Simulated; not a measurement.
# GeH5NSi: single points with varied inputs

Aim: run GeH5NSi under a spread of inputs, and see what each costs and gives.

Method: the settings change from run to run; program: unnamed code, Gaussian basis.

## 1. The relaxed structure

An earlier PBE0-D4 in a triple-zeta def2 set relaxation fixed the geometry.

SMILES `[NH]1[SiH2][GeH2]1`, 8 atoms, charge 0, spin multiplicity 1.

Atoms are counted from 1 here; the program's logs count them from 0.

Bond lengths: N1–Si2 1.702 Å, N1–Ge3 1.874 Å, N1–H4 1.004 Å, Si2–Ge3 2.293 Å, Si2–H5 1.488 Å, Si2–H6 1.488 Å, Ge3–H7 1.539 Å, Ge3–H8 1.539 Å. Angles: Si2–N1–Ge3 79.6°, Si2–N1–H4 141.8°, Ge3–N1–H4 138.6°, N1–Si2–Ge3 53.5°, N1–Si2–H5 119.1°, N1–Si2–H6 119.1°, Ge3–Si2–H5 123.1°, Ge3–Si2–H6 123.0°, H5–Si2–H6 108.9°, N1–Ge3–Si2 46.9°, N1–Ge3–H7 113.7°, N1–Ge3–H8 113.7°, Si2–Ge3–H7 124.5°, Si2–Ge3–H8 124.5°, H7–Ge3–H8 110.9°.

Coordinates:

```tsv
atom	x (Å)	y (Å)	z (Å)
N1	-0.7049	-0.2130	-0.6574
Si2	-0.0397	1.1780	0.0633
Ge3	0.6133	-0.9903	0.4248
H4	-1.4150	-0.5037	-1.3052
H5	0.7331	2.1300	-0.7801
H6	-0.8593	1.9516	1.0353
H7	1.7166	-1.7124	-0.3682
H8	0.0480	-1.8973	1.5319
```

## 2. wB97M-V/pcseg-2

File in.yaml:

```yaml
crystal:
  periodic: [false, false, false]
  atoms:
    - {symbol: N, position_ang: [-0.704891, -0.212958, -0.657428]}
    - {symbol: Si, position_ang: [-0.039713, 1.178027, 0.063311]}
    - {symbol: Ge, position_ang: [0.613301, -0.990262, 0.424821]}
    - {symbol: H, position_ang: [-1.415002, -0.503651, -1.305236]}
    - {symbol: H, position_ang: [0.733106, 2.129966, -0.780140]}
    - {symbol: H, position_ang: [-0.859305, 1.951612, 1.035277]}
    - {symbol: H, position_ang: [1.716621, -1.712446, -0.368175]}
    - {symbol: H, position_ang: [0.047982, -1.897287, 1.531869]}
basis:
  gaussian: {orbitals: pcseg-2}
hamiltonian: {xc: {name: wB97M-V}}
output: {forces: true}
```

On the command line:

```console
$ dft run in.yaml --threads 2 --pin off --events-out ev --progress --plain --max-ram 4352MiB
```

The program printed (excerpt; [...] marks lines left out):

```text
Functional definition: wB97M-V
  name "wB97M-V"
  cite "Mardirossian & Head-Gordon, J. Chem. Phys. 144, 214110 (2016) doi:10.1063/1.4952647"
  cite "Becke, J. Chem. Phys. 107, 8554 (1997) doi:10.1063/1.475007"
  cite "Vydrov & Van Voorhis, J. Chem. Phys. 133, 244103 (2010) doi:10.1063/1.3521275"
  # Of w^i u^j: cxij and so on, Table III.
[...]
  gx(w, u) = 1 - cx + cx01*u + cx10*w
  gss(w, u) = css00 + css04*u^4 + css10*w + css20*w^2 + css43*w^4*u^3
  gos(w, u) = cos00 + cos10*w + (cos20 + cos21*u)*w^2 + (cos60 + cos61*u)*w^6
[...]
      + integral(e_c_pw_mod_opposite_spin*gos(b97_w_opposite, b97_u_opposite)) + vv10(b, c)
1042 factors; their error is unknown
251 factors; integrals over basis functions are off by at most 1.2e-5 eV
[...]
mean field -65963.88316375 eV, -2424.1279943419 hartree, gradient 8.8e-5 eV, S^2 0.000000; 0 other end points of the search recorded, 0 dependent functions left out
[...]
reference -65963.88322762 eV, -2424.1279966889 hartree; 29, 29 occupied and 148, 148 virtual orbitals, 1042 factors
Total energy: -65963.88322762 eV, -2424.1279966889 hartree
Atom 0 at    -0.704891    -0.212958    -0.657428 Å, force    -0.105789     0.016910    -0.090015 eV/Å
Atom 1 at    -0.039713     1.178027     0.063311 Å, force    -0.005313     0.134329     0.008120 eV/Å
Atom 2 at     0.613301    -0.990262     0.424821 Å, force     0.097664    -0.107618     0.075209 eV/Å
Atom 3 at    -1.415002    -0.503651    -1.305236 Å, force     0.058851     0.011674     0.052022 eV/Å
Atom 4 at     0.733106     2.129966    -0.780140 Å, force    -0.090673    -0.115614     0.113815 eV/Å
Atom 5 at    -0.859305     1.951612     1.035277 Å, force     0.110493    -0.092924    -0.116508 eV/Å
Atom 6 at     1.716621    -1.712446    -0.368175 Å, force    -0.115566     0.067214     0.072825 eV/Å
Atom 7 at     0.047982    -1.897287     1.531869 Å, force     0.050333     0.086030    -0.115467 eV/Å
Dipole moment:    -0.054211    -0.017404    -0.047894 e Å
```

Wall time 12 s (2 threads of Arm Neoverse V1, shared host); peak memory 0.5 GiB.

Largest force 0.186 eV/Å, dipole 0.36 D.

## 3. revPBE/def2-mTZVP

Options: charge +1, multiplicity 2, finite nuclei, D3(BJ) with three-body dispersion, relativity set to none, the search for lower states set to light.

Changes to in.yaml since step 2:

```diff
@@ -12,4 +12,7 @@
 basis:
-  gaussian: {orbitals: pcseg-2}
-hamiltonian: {xc: {name: wB97M-V}}
+  gaussian: {orbitals: def2-mTZVP, nuclear_model: gaussian}
+total_charge: 1
+magnetization: {spin_polarized: true, initial_magnetization: 1}
+hamiltonian: {xc: {name: revPBE}, dispersion: d3bjatm, pseudopotentials: {relativity: none}}
+scf: {lower_state_search: light}
 output: {forces: true}
```

Same command.

The program printed (excerpt; [...] marks lines left out):

```text
Functional definition: revPBE
  name "revPBE"
  cite "Zhang & Yang, Phys. Rev. Lett. 80, 890 (1998) doi:10.1103/PhysRevLett.80.890"
  cite "Perdew, Burke & Ernzerhof, Phys. Rev. Lett. 77, 3865 (1996) doi:10.1103/PhysRevLett.77.3865"
[...]
915 factors; their error is unknown
[...]
mean field -65951.32794225 eV, -2423.6665984619 hartree, gradient 1.4e-5 eV, S^2 0.754145; 4 other end points of the search recorded, 0 dependent functions left out
[...]
reference -65951.32799402 eV, -2423.6666003645 hartree; 29, 28 occupied and 63, 64 virtual orbitals, 915 factors
Total energy: -65951.70670388 eV, -2423.6805176953 hartree
Atom 0 at    -0.704891    -0.212958    -0.657428 Å, force    -0.233296    -0.545517    -1.569440 eV/Å
Atom 1 at    -0.039713     1.178027     0.063311 Å, force     0.325601     2.437656     1.192341 eV/Å
Atom 2 at     0.613301    -0.990262     0.424821 Å, force     1.140535    -1.439773     1.213310 eV/Å
Atom 3 at    -1.415002    -0.503651    -1.305236 Å, force    -1.354364    -0.379005    -0.048671 eV/Å
Atom 4 at     0.733106     2.129966    -0.780140 Å, force     0.388858    -0.197353    -0.323389 eV/Å
Atom 5 at    -0.859305     1.951612     1.035277 Å, force    -0.296833    -0.000603    -0.118809 eV/Å
Atom 6 at     1.716621    -1.712446    -0.368175 Å, force     0.279946     0.256411    -0.234612 eV/Å
Atom 7 at     0.047982    -1.897287     1.531869 Å, force    -0.250446    -0.131817    -0.110730 eV/Å
Dipole moment:    -0.223164     0.229845    -0.266320 e Å
```

Run time: 7.5 s. Hardware: 2 threads of Arm Neoverse V1, shared host.

Largest force 2.733 eV/Å, ⟨S²⟩ 0.754.

## 4. PBEsol/aug-pcseg-2

This run has D3(BJ) with three-body dispersion.

Changes to in.yaml since step 3:

```diff
@@ -12,7 +12,4 @@
 basis:
-  gaussian: {orbitals: def2-mTZVP, nuclear_model: gaussian}
-total_charge: 1
-magnetization: {spin_polarized: true, initial_magnetization: 1}
-hamiltonian: {xc: {name: revPBE}, dispersion: d3bjatm, pseudopotentials: {relativity: none}}
-scf: {lower_state_search: light}
+  gaussian: {orbitals: aug-pcseg-2}
+hamiltonian: {xc: {name: PBEsol}, dispersion: d3bjatm}
 output: {forces: true}
```

The command is unchanged.

The program printed (excerpt; [...] marks lines left out):

```text
Functional definition: PBEsol
  name "PBEsol"
  cite "Perdew et al., Phys. Rev. Lett. 100, 136406 (2008) doi:10.1103/PhysRevLett.100.136406"
  cite "Perdew, Burke & Ernzerhof, Phys. Rev. Lett. 77, 3865 (1996) doi:10.1103/PhysRevLett.77.3865"
  parent pbesol
[...]
1256 factors; their error is unknown
[...]
mean field -65893.16914121 eV, -2421.5293019454 hartree, gradient 1.5e-5 eV, S^2 0.000000; 0 other end points of the search recorded, 0 dependent functions left out
[...]
reference -65893.16921095 eV, -2421.5293045081 hartree; 29, 29 occupied and 241, 241 virtual orbitals, 1256 factors
Total energy: -65893.23483199 eV, -2421.5317160368 hartree
Atom 0 at    -0.704891    -0.212958    -0.657428 Å, force     0.140280     0.009101     0.121951 eV/Å
Atom 1 at    -0.039713     1.178027     0.063311 Å, force     0.084213     0.034809     0.077319 eV/Å
Atom 2 at     0.613301    -0.990262     0.424821 Å, force     0.103675    -0.015362     0.089866 eV/Å
Atom 3 at    -1.415002    -0.503651    -1.305236 Å, force    -0.335528    -0.165037    -0.308944 eV/Å
Atom 4 at     0.733106     2.129966    -0.780140 Å, force     0.128893     0.129224    -0.136077 eV/Å
Atom 5 at    -0.859305     1.951612     1.035277 Å, force    -0.129733     0.100420     0.158127 eV/Å
Atom 6 at     1.716621    -1.712446    -0.368175 Å, force     0.072427    -0.039224    -0.079295 eV/Å
Atom 7 at     0.047982    -1.897287     1.531869 Å, force    -0.064226    -0.053931     0.077054 eV/Å
Dipole moment:    -0.078012    -0.046309    -0.071775 e Å
```

Wall time 7 s (2 threads of Arm Neoverse V1, shared host).

Largest force 0.485 eV/Å, dipole 0.56 D.

## 5. rPW86-PBE/def2-TZVPD

Options: charge +1, multiplicity 2, rVV10 dispersion.

Changes to in.yaml since step 4:

```diff
@@ -12,4 +12,6 @@
 basis:
-  gaussian: {orbitals: aug-pcseg-2}
-hamiltonian: {xc: {name: PBEsol}, dispersion: d3bjatm}
+  gaussian: {orbitals: def2-TZVPD}
+total_charge: 1
+magnetization: {spin_polarized: true, initial_magnetization: 1}
+hamiltonian: {xc: {name: rPW86-PBE}, dispersion: rvv10}
 output: {forces: true}
```

Same command.

The program printed (excerpt; [...] marks lines left out):

```text
Functional definition: rPW86-PBE+rVV10
  name "rPW86-PBE+rVV10"
  cite "Murray, Lee & Langreth, J. Chem. Theory Comput. 5, 2754 (2009) doi:10.1021/ct900365q"
  cite "Perdew, Burke & Ernzerhof, Phys. Rev. Lett. 77, 3865 (1996) doi:10.1103/PhysRevLett.77.3865"
  cite "Vydrov & Van Voorhis, J. Chem. Phys. 133, 244103 (2010) doi:10.1063/1.3521275"
  cite "Sabatini, Gorni & de Gironcoli, Phys. Rev. B 87, 041108(R) (2013) doi:10.1103/PhysRevB.87.041108"
  parent "pbe"
[...]
1082 factors; their error is unknown
[...]
mean field -65986.17769400 eV, -2424.9473032169 hartree, gradient 1.0e-5 eV, S^2 0.754422; 4 other end points of the search recorded, 0 dependent functions left out
[...]
reference -65986.17780201 eV, -2424.9473071860 hartree; 29, 28 occupied and 150, 151 virtual orbitals, 1082 factors
Total energy: -65986.17780201 eV, -2424.9473071860 hartree
Atom 0 at    -0.704891    -0.212958    -0.657428 Å, force     0.053646    -0.052761    -1.374289 eV/Å
Atom 1 at    -0.039713     1.178027     0.063311 Å, force    -0.194876     2.395217     0.791978 eV/Å
Atom 2 at     0.613301    -0.990262     0.424821 Å, force     0.980415    -1.788185     1.099465 eV/Å
Atom 3 at    -1.415002    -0.503651    -1.305236 Å, force    -1.202956    -0.375072     0.185773 eV/Å
Atom 4 at     0.733106     2.129966    -0.780140 Å, force     0.405115    -0.311557    -0.212293 eV/Å
Atom 5 at    -0.859305     1.951612     1.035277 Å, force    -0.160847    -0.089024    -0.181297 eV/Å
Atom 6 at     1.716621    -1.712446    -0.368175 Å, force     0.323630     0.324365    -0.185419 eV/Å
Atom 7 at     0.047982    -1.897287     1.531869 Å, force    -0.204126    -0.102983    -0.123917 eV/Å
Dipole moment:    -0.182190     0.239381    -0.237098 e Å
```

It took 49 s on 2 threads of Arm Neoverse V1, shared host; peak memory 0.55 GiB.

Largest force 2.530 eV/Å, ⟨S²⟩ 0.754.

## 6. r2SCAN0/aug-cc-pVDZ

Options: charge -1, multiplicity 2.

Changes to in.yaml since step 5:

```diff
@@ -12,6 +12,6 @@
 basis:
-  gaussian: {orbitals: def2-TZVPD}
-total_charge: 1
+  gaussian: {orbitals: aug-cc-pVDZ}
+total_charge: -1
 magnetization: {spin_polarized: true, initial_magnetization: 1}
-hamiltonian: {xc: {name: rPW86-PBE}, dispersion: rvv10}
+hamiltonian: {xc: {name: r2SCAN0}}
 output: {forces: true}
```

Same command.

The program printed (excerpt; [...] marks lines left out):

```text
Functional definition: r2SCAN0
  name "r2SCAN0"
  cite "Bursch, Neugebauer, Ehlert & Grimme, J. Chem. Phys. 156, 134105 (2022) doi:10.1063/5.0086040"
  cite "Furness, Kaplan, Ning, Perdew & Sun, J. Phys. Chem. Lett. 11, 8208 (2020) doi:10.1021/acs.jpclett.0c02405"
  cite "Furness, Kaplan, Ning, Perdew & Sun, J. Phys. Chem. Lett. 11, 9248 (2020) doi:10.1021/acs.jpclett.0c03077"
  parent r2scan
[...]
1335 factors; integrals over basis functions are off by at most 7.3e-4 eV
[...]
mean field -65962.65876178 eV, -2424.0829983994 hartree, gradient 8.2e-6 eV, S^2 0.755425; 9 other end points of the search recorded, 0 dependent functions left out
[...]
reference -65962.65879851 eV, -2424.0829997492 hartree; 30, 29 occupied and 101, 102 virtual orbitals, 1335 factors
Total energy: -65962.65879851 eV, -2424.0829997492 hartree
Atom 0 at    -0.704891    -0.212958    -0.657428 Å, force    -0.252751    -0.751475    -0.297480 eV/Å
Atom 1 at    -0.039713     1.178027     0.063311 Å, force     0.093184     1.706738     0.248995 eV/Å
Atom 2 at     0.613301    -0.990262     0.424821 Å, force     0.536774    -0.577982     0.415383 eV/Å
Atom 3 at    -1.415002    -0.503651    -1.305236 Å, force    -0.042794     0.045461    -0.032346 eV/Å
Atom 4 at     0.733106     2.129966    -0.780140 Å, force     0.008403     0.183870    -0.231060 eV/Å
Atom 5 at    -0.859305     1.951612     1.035277 Å, force    -0.244536     0.155299     0.057424 eV/Å
Atom 6 at     1.716621    -1.712446    -0.368175 Å, force     0.089138    -0.365995    -0.238248 eV/Å
Atom 7 at     0.047982    -1.897287     1.531869 Å, force    -0.187416    -0.395916     0.077332 eV/Å
Dipole moment:     0.259608    -0.034022     0.225062 e Å
```

Run time: 73 s. Hardware: 2 threads of Arm Neoverse V1, shared host; peak memory 0.63 GiB.

Largest force 1.727 eV/Å, ⟨S²⟩ 0.755.

[end of part 1 of 2]
